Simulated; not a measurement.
# SrAg2Sn2: relaxation and properties, part 2 of 3

The task, for SrAg2Sn2: find the equilibrium cell, see whether it has a gap, which orbitals make up the states near it and how charge is shared and compare with the cell as listed.

DFT PBEsol, scalar-relativistic, plane waves, PAW.

## 3. Full relaxation

File input.yaml:

```yaml
crystal:
  lattice:
    - [-2.335, 2.335, 5.865]
    - [2.335, -2.335, 5.865]
    - [2.335, 2.335, -5.865]
  atoms:
    - { symbol: Sr, position: [0.0, 0.0, 0.0] }
    - { symbol: Ag, position: [0.75, 0.25, 0.5] }
    - { symbol: Ag, position: [0.25, 0.75, 0.5] }
    - { symbol: Sn, position: [0.381, 0.381, 0.0] }
    - { symbol: Sn, position: [0.619, 0.619, 0.0] }
basis:
  ecutwfc: 420
kpoints:
  mp_grid: { grid: [12, 12, 12] }
hamiltonian:
  xc: pbesol
scf:
  occupations: { method: gaussian, width: 0.1 }
output:
  forces: true
  stress: true
  eigenvalues: true
relax:
  adjacent_minimum: "off"
  f_tol: 0.005
  max_steps: 80
  cell: { stress_tol: 0.05 }
```

Run with:

```console
$ dft run input.yaml --threads 1 --pin off --max-ram 2560MiB --backend cpu --events-out ev --progress --plain --runs-dir out
```

Output:

```text
Warning: RAYON_NUM_THREADS=1 ignored (pool sized by the plan → 1); use --threads N
basis.fft_grid_basis auto: the FFT boxes are laid along the combinations [[1, 0, 1], [0, 1, 1], [0, 0, 1]] of the cell's own vectors, 4.670, 4.670 and 6.731 Å long. The dense box has 32×32×45 points. Along the cell's own vectors, as sized, it would have 45×45×45, 1.98 times as many. Of the 16 symmetry operations that the crystal satisfies within crystal.symmetry.tolerance (time reversal apart; of a slab, those that keep its plane) the dense box along the cell's own vectors carries 16, and the one as laid loses 12 of those. basis.fft_grid_basis: typed keeps the cell's own vectors: state it where this run's energies or levels are differenced outside the engine with another run's, or held beside a run that keeps those vectors.
Engine: dft, aarch64-unknown-linux-gnu
Pseudopotentials: kind: paw
Pseudopotential: Sr, paw, valence charge 10, recommended cutoff 420 eV (normal), Sr.paw
Pseudopotential: Ag, paw, valence charge 19, recommended cutoff 420 eV (normal), Ag.paw
Pseudopotential: Sn, paw, valence charge 14, recommended cutoff 420 eV (normal), Sn.paw
Functional definition: PBEsol
  exchange = pbesol_x
  correlation = pbesol_c
Crystal: 5 atoms, lattice volume = 127.909 Å³
Basis set: ecut = 420 eV, 2515 PW (Γ), FFT grids on a1+a3, a2+a3, a3, exchange–correlation on 64×64×90 points (8 copies of the dense FFT grid, shifted against one another)
Bands: 46, of which v1, the nominal top of the filled ones, is band 38 counted from 1 (37 counted from 0)
Symmetry: 16 space group operations
Space group: I4/mmm (ITA 139), of the structure as read, at distance tolerance 5.0e-5 Å
k-points: 163 of 1728
Non-local potential: Sr, projectors of the file, l = 0: 3, l = 1: 2, l = 2: 2
Non-local potential: Ag, projectors of the file, l = 0: 3, l = 1: 2, l = 2: 2, l = 3: 1
Non-local potential: Sn, projectors of the file, l = 0: 2, l = 1: 2, l = 2: 2, l = 3: 2
PAW form: soft (Blöchl's): semilocal exchange-correlation on the pseudo side does not see the compensation charge
PAW frozen core: Sr, regenerated for the run's functional, and the local potential with it (the file was generated under x = pbe(κ = 0.804, μ = 0.2195149727645171), c = pbe(β = 0.06672455060314922))
PAW frozen core: Ag, regenerated for the run's functional, and the local potential with it (the file was generated under x = pbe(κ = 0.804, μ = 0.2195149727645171), c = pbe(β = 0.06672455060314922))
PAW frozen core: Sn, regenerated for the run's functional, and the local potential with it (the file was generated under x = pbe(κ = 0.804, μ = 0.2195149727645171), c = pbe(β = 0.06672455060314922))
PAW one-centre angular grid: Sr, 110 points (default); XC on 64 Gauss nodes
PAW one-centre angular grid: Ag, 590 points (default); XC on 64 Gauss nodes
PAW one-centre angular grid: Sn, 590 points (default); XC on 64 Gauss nodes
Initial density: superposition of atomic densities (neutral atoms: chi_scale 0, normalization atom), corrected by the library's trained network
Initial wavefunctions: pseudopotential atomic-orbital guess
Functional: x = pbesol(κ = 0.804, μ = 0.12345679012345678), c = pbesol(β = 0.046)
SCF iter   1: F=—  HF=-30438.174570 eV  |F-HF|=—  |Δ(HF+E_count)|=         —  Δρ=4.82e-3  dr2=2.69e-2  ethr=1.77e-3  ⟨swp⟩=8.5  Hψ=33877  notcnv=0  defer=50
preconditioner: auto → Kerker (q_TF=auto, 2.502 Å⁻¹)  [metal: Δε(μ)=0.018 eV  Ē_g=14.776 eV  σ=0.100 eV  W_gap=0.10  n_scr=32 (ndim 8)  ℏωp=25.0 eV  f_vac=0.000  D(μ)=1.55/eV (n_scr^D=10)]
SCF iter   2: F=—  HF=-30438.168690 eV  |F-HF|=—  |Δ(HF+E_count)|=   5.88e-3  Δρ=1.40e-3  dr2=2.26e-3  ethr=3.54e-5  ⟨swp⟩=3.0  Hψ=16164  notcnv=0  defer=82
SCF iter   3: F=—  HF=-30438.168218 eV  |F-HF|=—  |Δ(HF+E_count)|=   4.72e-4  Δρ=6.15e-4  dr2=4.91e-4  ethr=2.97e-6  ⟨swp⟩=2.1  Hψ=10357  notcnv=0  defer=82
SCF iter   4: F=—  HF=-30438.168165 eV  |F-HF|=—  |Δ(HF+E_count)|=   5.28e-5  Δρ=1.60e-4  dr2=5.99e-5  ethr=6.47e-7  ⟨swp⟩=2.8  Hψ=12655  notcnv=0  defer=82
SCF iter   5: F=—  HF=-30438.168168 eV  |F-HF|=—  |Δ(HF+E_count)|=   3.30e-6  Δρ=6.13e-5  dr2=6.79e-6  ethr=7.88e-8  ⟨swp⟩=2.0  Hψ=9872  notcnv=0  defer=82
SCF iter   6: F=—  HF=-30438.168168 eV  |F-HF|=—  |Δ(HF+E_count)|=   1.24e-8  Δρ=1.61e-5  dr2=6.60e-7  ethr=8.94e-9  ⟨swp⟩=2.1  Hψ=11738  notcnv=0  defer=82
SCF iter   7: F=-30438.168168 eV  HF=-30438.168168 eV  |F-HF|=6.45e-8  |Δ(HF+E_count)|=   6.63e-8  Δρ=5.48e-6  dr2=9.76e-8  ethr=1.32e-10  ⟨swp⟩=11.3  Hψ=36584  notcnv=0
SCF 1 converged in 7 iterations: F = -30438.168168 eV  dr2 = 9.76e-8
relax step   1: F+E_penalty+E_count = -30438.16816832 eV  Δ(F+E_penalty+E_count) = +0.000e0 eV  max|allowed force component| = 3.788e-1 eV/Å  Δτ_max = 0.0000 Å  P = -1.884 GPa  Ω = 127.909 Å³  (7 SCF iters, dr2 threshold 1.00e-7 eV, accepted)
Crystal: 5 atoms, lattice volume = 122.766 Å³
Basis set: ecut = 420 eV, 2395 PW (Γ), FFT grids on a1+a3, a2+a3, a3, exchange–correlation on 64×64×90 points (8 copies of the dense FFT grid, shifted against one another)
Initial density: handed on by an earlier stage of this run
Initial wavefunctions: those handed on with the density
iter 1 solved again at ethr=9.75e-5 eV; its pass at ethr=3.10e-3 eV (dr2=7.41e-2 eV) is discarded
SCF iter   1: F=—  HF=-30438.208651 eV  |F-HF|=—  |Δ(HF+E_count)|=         —  Δρ=6.12e-3  dr2=7.58e-2  ethr=9.75e-5  ⟨swp⟩=1.4  Hψ=34684  notcnv=0
preconditioner: auto → Kerker (q_TF=auto, 2.519 Å⁻¹)  [metal: Δε(μ)=0.032 eV  Ē_g=14.951 eV  σ=0.100 eV  W_gap=0.17  n_scr=32 (ndim 8)  ℏωp=25.5 eV  f_vac=0.000  D(μ)=1.46/eV (n_scr^D=10)]
SCF iter   2: F=—  HF=-30438.193702 eV  |F-HF|=—  |Δ(HF+E_count)|=   1.49e-2  Δρ=2.22e-3  dr2=1.22e-2  ethr=9.75e-5  ⟨swp⟩=2.0  Hψ=9112  notcnv=0
SCF iter   3: F=—  HF=-30438.191343 eV  |F-HF|=—  |Δ(HF+E_count)|=   2.36e-3  Δρ=1.10e-3  dr2=4.00e-3  ethr=1.60e-5  ⟨swp⟩=1.5  Hψ=7587  notcnv=0
SCF iter   4: F=—  HF=-30438.190274 eV  |F-HF|=—  |Δ(HF+E_count)|=   1.07e-3  Δρ=2.75e-4  dr2=2.30e-4  ethr=5.27e-6  ⟨swp⟩=2.0  Hψ=8336  notcnv=0
SCF iter   5: F=—  HF=-30438.190201 eV  |F-HF|=—  |Δ(HF+E_count)|=   7.30e-5  Δρ=1.04e-4  dr2=2.04e-5  ethr=3.02e-7  ⟨swp⟩=2.0  Hψ=10136  notcnv=0
SCF iter   6: F=—  HF=-30438.190197 eV  |F-HF|=—  |Δ(HF+E_count)|=   4.01e-6  Δρ=2.06e-5  dr2=5.74e-7  ethr=2.68e-8  ⟨swp⟩=2.0  Hψ=10498  notcnv=0
SCF iter   7: F=-30438.190196 eV  HF=-30438.190196 eV  |F-HF|=4.11e-8  |Δ(HF+E_count)|=   1.68e-7  Δρ=8.93e-6  dr2=9.78e-8  ethr=6.58e-10  ⟨swp⟩=8.3  Hψ=35807  notcnv=0
SCF 2 converged in 7 iterations: F = -30438.190196 eV  dr2 = 9.78e-8
relax step   2: F+E_penalty+E_count = -30438.19019639 eV  Δ(F+E_penalty+E_count) = -2.203e-2 eV  max|allowed force component| = 3.792e-1 eV/Å  Δτ_max = 0.0551 Å  P = +0.881 GPa  Ω = 122.766 Å³  energy of the carried Pulay correction = +1.063e-3 eV  (7 SCF iters, dr2 threshold 5.00e-7 eV, accepted)
Crystal: 5 atoms, lattice volume = 123.704 Å³
Basis set: ecut = 420 eV, 2379 PW (Γ), FFT grids on a1+a3, a2+a3, a3, exchange–correlation on 64×64×90 points (8 copies of the dense FFT grid, shifted against one another)
iter 1 solved again at ethr=6.03e-6 eV; its pass at ethr=3.10e-3 eV (dr2=4.58e-3 eV) is discarded
SCF iter   1: F=—  HF=-30438.206110 eV  |F-HF|=—  |Δ(HF+E_count)|=         —  Δρ=1.84e-3  dr2=4.53e-3  ethr=6.03e-6  ⟨swp⟩=2.2  Hψ=40150  notcnv=0
preconditioner: auto → Kerker (q_TF=auto, 2.516 Å⁻¹)  [metal: Δε(μ)=0.027 eV  Ē_g=15.010 eV  σ=0.100 eV  W_gap=0.15  n_scr=32 (ndim 8)  ℏωp=25.4 eV  f_vac=0.000  D(μ)=1.44/eV (n_scr^D=2)]
SCF iter   2: F=—  HF=-30438.205171 eV  |F-HF|=—  |Δ(HF+E_count)|=   9.39e-4  Δρ=7.80e-4  dr2=7.38e-4  ethr=5.96e-6  ⟨swp⟩=2.0  Hψ=9093  notcnv=0
SCF iter   3: F=—  HF=-30438.205039 eV  |F-HF|=—  |Δ(HF+E_count)|=   1.32e-4  Δρ=3.33e-4  dr2=2.03e-4  ethr=9.71e-7  ⟨swp⟩=1.5  Hψ=7619  notcnv=0
SCF iter   4: F=—  HF=-30438.204987 eV  |F-HF|=—  |Δ(HF+E_count)|=   5.19e-5  Δρ=6.28e-5  dr2=1.20e-5  ethr=2.67e-7  ⟨swp⟩=2.0  Hψ=8775  notcnv=0
SCF iter   5: F=—  HF=-30438.204984 eV  |F-HF|=—  |Δ(HF+E_count)|=   2.98e-6  Δρ=2.47e-5  dr2=1.87e-6  ethr=1.59e-8  ⟨swp⟩=2.0  Hψ=10254  notcnv=0
SCF iter   6: F=-30438.204983 eV  HF=-30438.204983 eV  |F-HF|=1.12e-7  |Δ(HF+E_count)|=   5.10e-7  Δρ=8.89e-6  dr2=1.76e-7  ethr=6.58e-10  ⟨swp⟩=7.8  Hψ=34880  notcnv=0
SCF 3 converged in 6 iterations: F = -30438.204983 eV  dr2 = 1.76e-7
relax step   3: F+E_penalty+E_count = -30438.20498306 eV  Δ(F+E_penalty+E_count) = -1.479e-2 eV  max|allowed force component| = 9.414e-2 eV/Å  Δτ_max = 0.0276 Å  P = +0.197 GPa  Ω = 123.704 Å³  energy of the carried Pulay correction = +8.658e-4 eV  (6 SCF iters, dr2 threshold 5.00e-7 eV, accepted)
Crystal: 5 atoms, lattice volume = 124.284 Å³
iter 1 solved again at ethr=1.10e-6 eV; its pass at ethr=3.10e-3 eV (dr2=8.33e-4 eV) is discarded
SCF iter   1: F=—  HF=-30438.206133 eV  |F-HF|=—  |Δ(HF+E_count)|=         —  Δρ=5.69e-4  dr2=8.74e-4  ethr=1.10e-6  ⟨swp⟩=2.6  Hψ=33567  notcnv=0
preconditioner: auto → Kerker (q_TF=auto, 2.514 Å⁻¹)  [metal: Δε(μ)=0.002 eV  Ē_g=14.984 eV  σ=0.100 eV  W_gap=0.01  n_scr=32 (ndim 8)  ℏωp=25.4 eV  f_vac=0.000  D(μ)=1.46/eV (n_scr^D=10)]
SCF iter   2: F=—  HF=-30438.206000 eV  |F-HF|=—  |Δ(HF+E_count)|=   1.33e-4  Δρ=3.01e-4  dr2=2.98e-4  ethr=1.10e-6  ⟨swp⟩=1.0  Hψ=7511  notcnv=0
SCF iter   3: F=—  HF=-30438.205929 eV  |F-HF|=—  |Δ(HF+E_count)|=   7.12e-5  Δρ=1.12e-4  dr2=7.47e-5  ethr=3.93e-7  ⟨swp⟩=1.9  Hψ=7807  notcnv=0
SCF iter   4: F=—  HF=-30438.205910 eV  |F-HF|=—  |Δ(HF+E_count)|=   1.90e-5  Δρ=4.26e-5  dr2=4.36e-6  ethr=9.83e-8  ⟨swp⟩=2.0  Hψ=8356  notcnv=0
SCF iter   5: F=-30438.205909 eV  HF=-30438.205909 eV  |F-HF|=2.48e-7  |Δ(HF+E_count)|=   9.23e-7  Δρ=1.52e-5  dr2=4.19e-7  ethr=6.58e-10  ⟨swp⟩=5.7  Hψ=37051  notcnv=0
SCF 4 converged in 5 iterations: F = -30438.205909 eV  dr2 = 4.19e-7
relax step   4: F+E_penalty+E_count = -30438.20590868 eV  Δ(F+E_penalty+E_count) = -9.256e-4 eV  max|allowed force component| = 4.633e-3 eV/Å  Δτ_max = 0.0091 Å  P = -0.036 GPa  Ω = 124.284 Å³  energy of the carried Pulay correction = +7.445e-4 eV  (5 SCF iters, dr2 threshold 5.00e-7 eV, accepted)
Crystal: 5 atoms, lattice volume = 124.232 Å³
iter 1 solved again at ethr=1.24e-8 eV; its pass at ethr=3.10e-3 eV (dr2=9.45e-6 eV) is discarded
SCF iter   1: F=—  HF=-30438.205958 eV  |F-HF|=—  |Δ(HF+E_count)|=         —  Δρ=5.66e-5  dr2=5.23e-6  ethr=1.24e-8  ⟨swp⟩=3.0  Hψ=35668  notcnv=0
preconditioner: auto → Kerker (q_TF=auto, 2.514 Å⁻¹)  [metal: Δε(μ)=0.021 eV  Ē_g=14.976 eV  σ=0.100 eV  W_gap=0.12  n_scr=32 (ndim 8)  ℏωp=25.4 eV  f_vac=0.000  D(μ)=1.46/eV (n_scr^D=10)]
SCF iter   2: F=—  HF=-30438.205958 eV  |F-HF|=—  |Δ(HF+E_count)|=   1.23e-7  Δρ=2.91e-5  dr2=1.05e-6  ethr=6.88e-9  ⟨swp⟩=2.0  Hψ=9100  notcnv=0
SCF iter   3: F=—  HF=-30438.205958 eV  |F-HF|=—  |Δ(HF+E_count)|=   2.30e-7  Δρ=1.22e-5  dr2=2.61e-7  ethr=1.38e-9  ⟨swp⟩=1.1  Hψ=7510  notcnv=0
SCF iter   4: F=—  HF=-30438.205958 eV  |F-HF|=—  |Δ(HF+E_count)|=   5.36e-8  Δρ=3.66e-6  dr2=3.48e-8  ethr=3.44e-10  ⟨swp⟩=2.0  Hψ=10826  notcnv=0
SCF iter   5: F=-30438.205958 eV  HF=-30438.205958 eV  |F-HF|=2.72e-9  |Δ(HF+E_count)|=   2.56e-9  Δρ=1.63e-6  dr2=4.88e-9  ethr=2.90e-11  ⟨swp⟩=5.8  Hψ=26380  notcnv=0
SCF 5 converged in 5 iterations: F = -30438.205958 eV  dr2 = 4.88e-9
relax step   5: F+E_penalty+E_count = -30438.20595753 eV  Δ(F+E_penalty+E_count) = -4.885e-5 eV  max|allowed force component| = 4.090e-5 eV/Å  Δτ_max = 0.0004 Å  P = -0.005 GPa  Ω = 124.232 Å³  energy of the carried Pulay correction = +7.553e-4 eV  (5 SCF iters, dr2 threshold 2.20e-8 eV, accepted)
Initial wavefunctions: pseudopotential atomic-orbital guess (no wavefunctions were taken with the density)
iter 1 solved again at ethr=1.08e-6 eV; its pass at ethr=3.10e-3 eV (dr2=8.24e-4 eV) is discarded
SCF iter   1: F=—  HF=-30438.205134 eV  |F-HF|=—  |Δ(HF+E_count)|=         —  Δρ=4.86e-5  dr2=5.18e-7  ethr=1.08e-6  ⟨swp⟩=3.0  Hψ=51721  notcnv=0
eigensolver tolerance schedule: the retry pair's looser diagonalisation over-reported the residual by 1590.37 of it (diagonalisation noise at 1.25 of the residual, at the tolerance the schedule requests for it); recorded, not acted on — ethr = c·dr2/N_el stays at c = 1.0e-1
SCF iter   2: F=—  HF=-30438.205134 eV  |F-HF|=—  |Δ(HF+E_count)|=   1.78e-7  Δρ=2.41e-5  dr2=1.49e-7  ethr=6.81e-10  ⟨swp⟩=3.5  Hψ=18105  notcnv=0
SCF iter   3: F=—  HF=-30438.205134 eV  |F-HF|=—  |Δ(HF+E_count)|=   9.57e-8  Δρ=7.90e-6  dr2=1.57e-8  ethr=1.96e-10  ⟨swp⟩=2.8  Hψ=13618  notcnv=0
SCF iter   4: F=—  HF=-30438.205134 eV  |F-HF|=—  |Δ(HF+E_count)|=   1.08e-8  Δρ=7.83e-7  dr2=5.86e-10  ethr=2.07e-11  ⟨swp⟩=2.2  Hψ=13638  notcnv=0
SCF iter   5: F=—  HF=-30438.205134 eV  |F-HF|=—  |Δ(HF+E_count)|=  2.91e-11  Δρ=2.89e-7  dr2=1.82e-10  ethr=1.00e-12  ⟨swp⟩=1.3  Hψ=7542  notcnv=0
SCF iter   6: F=-30438.205134 eV  HF=-30438.205134 eV  |F-HF|=0.00e0  |Δ(HF+E_count)|=  2.91e-11  Δρ=9.72e-8  dr2=2.24e-11  ethr=1.00e-12  ⟨swp⟩=5.0  Hψ=30534  notcnv=0
SCF 6 converged in 6 iterations: F = -30438.205134 eV  dr2 = 2.24e-11
relax step   6: F+E_penalty+E_count = -30438.20513443 eV  Δ(F+E_penalty+E_count) = +8.231e-4 eV  max|allowed force component| = 1.548e-5 eV/Å  Δτ_max = 0.0000 Å  P = -0.001 GPa  Ω = 124.232 Å³  stress off target by 1.54e-2 GPa  SCF on the basis re-selected at this cell (its energy is not comparable with the rows above)  (6 SCF iters)
basis re-selected at this cell: Δ(F+E_penalty+E_count) = +8.231e-4 eV, ΔP = +0.004 GPa vs the last step (what re-selecting the basis moved, of the pressure what is left beyond the Pulay correction that the steps carried, after the strain that the cell walked since its last selection, with what the two solves' SCF thresholds leave and, on support functions, any second-order correction that the steps lacked; it is no measure of the basis error at this ecutwfc). This SCF's stress stands 1.54e-2 GPa from its target on what of the cell is left free (relax.cell.stress_tol is 5.00e-2 GPa) and its largest allowed force component is 1.55e-5 eV/Å (relax.f_tol is 5.00e-3 eV/Å): within both
SCF converged after 6 iterations
Free energy (F): -30438.205134 eV
Harris-Foulkes:  -30438.205134 eV  (|F-HF|=0.00e0)
Internal energy: -30438.197837 eV  (E = F + TS)
E sigma→0 (E₀):  -30438.201486 eV
Entropy (-TS):   -0.007297 eV (-1.459 meV/atom)
Fermi energy:    11.620664 eV
--- Per-component energies (eV) ---
  E_band       = -898.264403
  E_kinetic    = 1675.961656
  E_local      = -9031.337762  (includes V_loc(G=0)·N_el)
  E_nonlocal   = 306.090517
  E_hartree    = 4276.864826
  E_xc         = -1297.927298
  E_vxc        = -825.079546  (∫ρ·V_xc dr)
  E_paw        = -18446.257486  (= ΣΔE_a)
  E_vpaw       = -1577.629663  (= ΣTr[D̂ρ^β])
  E_aug_tail   = 0.000580  (compensation charges beyond the density's cutoff)
  E_ewald      = -7922.942375
  E_core_change = 1.349505  (= ΣΔE_core)
  E_smearing   = -0.007297  (= −TS)
  E_closure    = 0.000000  (closes the sum)
  Σ components = -30438.205134   (vs F -30438.205134, Δ=0.00e0)
--- Forces (eV/Å), atoms counted from 1 ---
  atom   1  Sr    -0.00000000     0.00000000     0.00000000
  atom   2  Ag    -0.00000000     0.00000000     0.00000000
  atom   3  Ag    -0.00000000     0.00000000     0.00000000
  atom   4  Sn     0.00000000    -0.00000000     0.00001548
  atom   5  Sn     0.00000000    -0.00000000    -0.00001548
  max |Σ_I F_I| component: 1.73e-17 eV/Å
--- Stress (GPa, compression-positive) ---
        0.005477       0.000000       0.000000
        0.000000       0.005477      -0.000000
        0.000000      -0.000000      -0.015417
  P = ⅓ Tr σ = -0.0015 GPa (-0.015 kbar)
--- Band table (eV; the first three rows and the last of 163) ---
  k-point 0: bands = ["-80.7147", "-80.7132", "-44.2180", "-44.2180", "-44.2117", "-44.2090", "-44.2020", "-44.2020", "-23.8377", "-9.6785", "-9.5520", "-9.5520", "-9.4600", "-9.4480", "-9.4412", "-9.4222", "-9.4222", "-9.4172", "-9.3276", "-5.8798", "-5.8615", "-5.8615", "2.0424", "4.3185", "5.8676", "6.1623", "6.2327", "6.2327", "6.9285", "6.9285", "7.1227", "7.2282", "7.6483", "7.7037", "8.4059", "10.7095", "10.7095", "12.4593", "12.5939", "12.5939", "13.7376", "14.2629", "14.9104", "15.3755", "16.3321", "17.1139"]
  k-point 1: bands = ["-80.7147", "-80.7133", "-44.2181", "-44.2169", "-44.2116", "-44.2090", "-44.2031", "-44.2019", "-23.8375", "-9.6785", "-9.5525", "-9.5522", "-9.4596", "-9.4474", "-9.4415", "-9.4227", "-9.4222", "-9.4174", "-9.3271", "-5.8791", "-5.8662", "-5.8646", "2.1236", "4.3355", "5.9269", "6.1497", "6.2552", "6.2724", "6.8200", "6.9337", "7.1055", "7.1956", "7.5995", "7.7660", "8.3949", "10.4070", "10.6561", "11.7611", "12.0411", "13.4228", "14.2952", "14.6808", "14.9176", "15.7577", "16.3518", "17.1256"]
  k-point 2: bands = ["-80.7145", "-80.7134", "-44.2184", "-44.2137", "-44.2114", "-44.2093", "-44.2064", "-44.2016", "-23.8369", "-9.6782", "-9.5541", "-9.5529", "-9.4585", "-9.4457", "-9.4421", "-9.4238", "-9.4221", "-9.4182", "-9.3258", "-5.8780", "-5.8771", "-5.8730", "2.3459", "4.3817", "6.0052", "6.1592", "6.3721", "6.3856", "6.6437", "6.9416", "7.0474", "7.1102", "7.3247", "7.9513", "8.3350", "9.9046", "10.5237", "11.1230", "11.3255", "14.4240", "14.9376", "15.0429", "15.4945", "16.1544", "16.4710", "16.9869"]
  k-point 162: bands = ["-80.7147", "-80.7132", "-44.2180", "-44.2180", "-44.2117", "-44.2090", "-44.2020", "-44.2020", "-23.8377", "-9.6805", "-9.5571", "-9.5571", "-9.4650", "-9.4431", "-9.4339", "-9.4244", "-9.4169", "-9.4169", "-9.3246", "-5.8894", "-5.8614", "-5.8614", "2.8711", "3.1761", "5.8879", "6.1643", "6.2518", "6.2518", "6.5854", "6.8975", "6.8975", "7.0542", "7.2285", "7.7037", "10.3288", "10.3288", "12.0362", "12.1725", "13.3267", "13.4242", "14.0974", "14.0974", "15.3217", "15.6522", "16.1167", "16.4514"]
--- Relaxed structure (5 steps of the walk, 5 accepted, 1 SCFs on fresh bases) ---
  F+E_penalty+E_count = -30438.20513443 eV   max|allowed force component| = 1.548e-5 eV/Å   (the final SCF, on the basis selected at the relaxed cell)
  cell:  # Å, volume = 124.2324 Å³
    - [-2.325885019165116, 2.325885019165116, 5.7411454455900515]
    - [2.325885019165116, -2.325885019165116, 5.7411454455900515]
    - [2.325885019165116, 2.325885019165116, -5.7411454455900515]
  atoms:
    - { symbol: Sr, position: [-1.7931391429001525e-19, -1.7931391429001522e-19, 2.1522370229702113e-35] }
    - { symbol: Ag, position: [0.75, 0.25, 0.5] }
    - { symbol: Ag, position: [0.25, 0.75, 0.5] }
    - { symbol: Sn, position: [0.37785638233873037, 0.37785638233873037, 1.9003208379434358e-35] }
    - { symbol: Sn, position: [0.6221436176612696, 0.6221436176612696, 6.126391698288754e-36] }
```

Wall time 4.3 min (1 thread of Arm Neoverse V2, shared host); peak memory 0.86 GiB.

The steps of the relaxation:

| step | E - E(step 1) (eV/cell) | largest force component (eV/Å) | pressure (GPa) | volume (Å³) |
| --- | --- | --- | --- | --- |
| 1 | 0.0000 | 0.3788 | -1.88 | 127.91 |
| 2 | -0.0220 | 0.3792 | 0.88 | 122.77 |
| 3 | -0.0368 | 0.0941 | 0.20 | 123.70 |
| 4 | -0.0377 | 0.0046 | -0.04 | 124.28 |
| 5 | -0.0378 | 0.0000 | -0.01 | 124.23 |
| 6 | -0.0370 | 0.0000 | 0.00 | 124.23 |

Step 1 is the start. Step 6 repeats the geometry before it on a plane-wave basis chosen anew for that cell, so its energy need not be comparable with the rows above.

Lengths and angles in the start's conventional setting:

|  | before | after | change |
| --- | --- | --- | --- |
| a (Å) | 4.670 | 4.652 | -0.4 % |
| b (Å) | 4.670 | 4.652 | -0.4 % |
| c (Å) | 11.730 | 11.482 | -2.1 % |
| volume (Å³/atom) | 25.58 | 24.85 | -2.9 % |
| shortest distance (Å) | 2.792 | 2.750 | -1.5 % |
| space group (0.01 Å) | I4/mmm | I4/mmm | same |

The run keeps the 16 symmetry operations of the start, so it could not have lowered the symmetry.

(Part 2 of 3 ends here.)
